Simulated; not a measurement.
**NiAgO2: from the listed structure to its properties**

This session takes NiAgO2 and sets out to relax cell and atoms and see whether it has a gap, which orbitals make up the states near it and how charge is shared.

Method: DFT r2SCAN, scalar-relativistic, plane waves, PAW.

**Measured values to compare with.**

From “Orbital degeneracy removed by charge order in triangular antiferromagnet AgNiO2”, 2007, arxiv:0705.0668, for a powder of NiAgO2 at 300 K: lattice constant a 2.93919 ± 0.00005 Å.

How close the calculation comes is told below.

### 1 The system as given

Symmetry: P6_3/mmc, No. 194, hexagonal system. Conventional cell: a = 2.999 Å, b = 2.999 Å, c = 12.315 Å, α = 90.00°, β = 90.00°, γ = 120.00°. Ni (site symmetry -3m) is surrounded by 6 O at 2.00 Å. Ag (site symmetry -6m2) has 2 O at 2.07 Å in its first shell of neighbours. O (site symmetry 3m) has 3 Ni at 2.00 Å and 1 Ag at 2.07 Å in its first shell of neighbours.

Structure file:

```cif
data_structure
_symmetry_space_group_name_H-M 'P 1'
_symmetry_Int_Tables_number 1
_cell_length_a 2.9992
_cell_length_b 2.9992
_cell_length_c 12.3151
_cell_angle_alpha 90.000
_cell_angle_beta 90.000
_cell_angle_gamma 120.000
_cell_volume 95.93
loop_
_atom_site_label
_atom_site_type_symbol
_atom_site_fract_x
_atom_site_fract_y
_atom_site_fract_z
_atom_site_occupancy
Ni1 Ni 0.00000 0.00000 0.50000 1
Ni2 Ni 0.00000 0.00000 0.00000 1
Ag1 Ag 0.66667 0.33333 0.75000 1
Ag2 Ag 0.33333 0.66667 0.25000 1
O1 O 0.33333 0.66667 0.41806 1
O2 O 0.66667 0.33333 0.91806 1
O3 O 0.66667 0.33333 0.58194 1
O4 O 0.33333 0.66667 0.08194 1
```

Source of the structure: the Materials Project (structure only).

### 2 Probe: one point at the start

Input file input.yaml:

```yaml
crystal:
  lattice:
    - [2.9991629743, 0.0, 0.0]
    - [-1.4995814871, 2.5973513258, 0.0]
    - [0.0, 0.0, 12.315127]
  atoms:
    - { symbol: Ni, position: [0.0, 0.0, 0.5], spin: 2.0 }
    - { symbol: Ni, position: [0.0, 0.0, 0.0], spin: 2.0 }
    - { symbol: Ag, position: [0.66666667, 0.33333333, 0.75] }
    - { symbol: Ag, position: [0.33333333, 0.66666667, 0.25] }
    - { symbol: O, position: [0.33333333, 0.66666667, 0.418062] }
    - { symbol: O, position: [0.66666667, 0.33333333, 0.918062] }
    - { symbol: O, position: [0.66666667, 0.33333333, 0.581938] }
    - { symbol: O, position: [0.33333333, 0.66666667, 0.081938] }
basis:
  ecutwfc: 500
kpoints:
  mp_grid: { grid: [6, 6, 2] }
hamiltonian:
  xc: r2scan
scf:
  occupations: { method: gaussian, width: 0.1 }
  lower_state_search: "off"
output:
  forces: true
  stress: true
  eigenvalues: true
  populations: true
magnetization:
  spin_polarized: true
```

The run is started by

```sh
> dft run input.yaml --threads 2 --pin off --max-ram 5120MiB --backend cpu --events-out ev --progress --plain --runs-dir out
```

Standard output, shortened:

```text
[...]
this state was not tested for a lower state beside it, because the mixer in use, unlike msr1, does not test its closes by its own steps (another_mixer; see scf.mixing.algorithm and scf.lower_state_search)
SCF converged after 19 iterations
Magnetization: 2.0000 μB (50.0000 up, 48.0000 down)
Absolute magnetization: 2.6006 μB (∫|ρ↑−ρ↓|, with the PAW one-centre terms)
Spin contamination: 0.3129 ħ² per cell (⟨S²⟩ above its minimum at these occupations)
[...]
Free energy (F): -29168.623275 eV
[...]
E sigma→0 (E₀):  -29168.614720 eV
Entropy (-TS):   -0.017109 eV (-2.139 meV/atom)
Fermi energy:    11.404867 eV
[...]
--- Forces (eV/Å), atoms counted from 1 ---
[...]
  atom   7  O      0.00000000    -0.00000000    -0.67284701
  atom   8  O     -0.00000000     0.00000000    -0.67284701
[...]
--- Stress (GPa, compression-positive) ---
       -9.452263       0.000000       0.000000
       -0.000000      -9.452263      -0.000000
        0.000000      -0.000000      -7.005630
  P = ⅓ Tr σ = -8.6367 GPa (-86.367 kbar)
--- Band table (eV; the first three rows and the last of 28) ---
[...]
--- Löwdin populations: 8 sites ---
  site symbol       q [e]    m [muB]
     0     Ni     16.7232     1.0581
     1     Ni     16.7232     1.0581
     2     Ag     18.3957    -0.0455
     3     Ag     18.3957    -0.0455
     4      O      6.8520    -0.0129
     5      O      6.8520    -0.0129
     6      O      6.8520    -0.0129
     7      O      6.8520    -0.0129
  spilling = 0.003612 (of n_electrons = 98.000000)
```

It took 42 s on 2 threads of Intel Xeon at 2.50GHz (Skylake/Cascade Lake), shared host; peak memory 0.74 GiB.

Per atom:

```csv
atom,moment in the atom's sphere (μB),Löwdin electrons
Ni1,1.07,16.72
Ni2,1.07,16.72
Ag3,-0.06,18.40
Ag4,-0.06,18.40
O5,-0.03,6.85
O6,-0.03,6.85
O7,-0.03,6.85
O8,-0.03,6.85
```

The Löwdin counts miss 0.35 of the 98 electrons, which the atomic orbitals do not span, so they are no charges.

The probe gives pressure -8.6 GPa, largest force 0.67 eV/Å, gap on this mesh none (metal). With stress or forces this large, a rough relaxation on a coarse mesh goes ahead of the careful one.

[end of part 1 of 4]
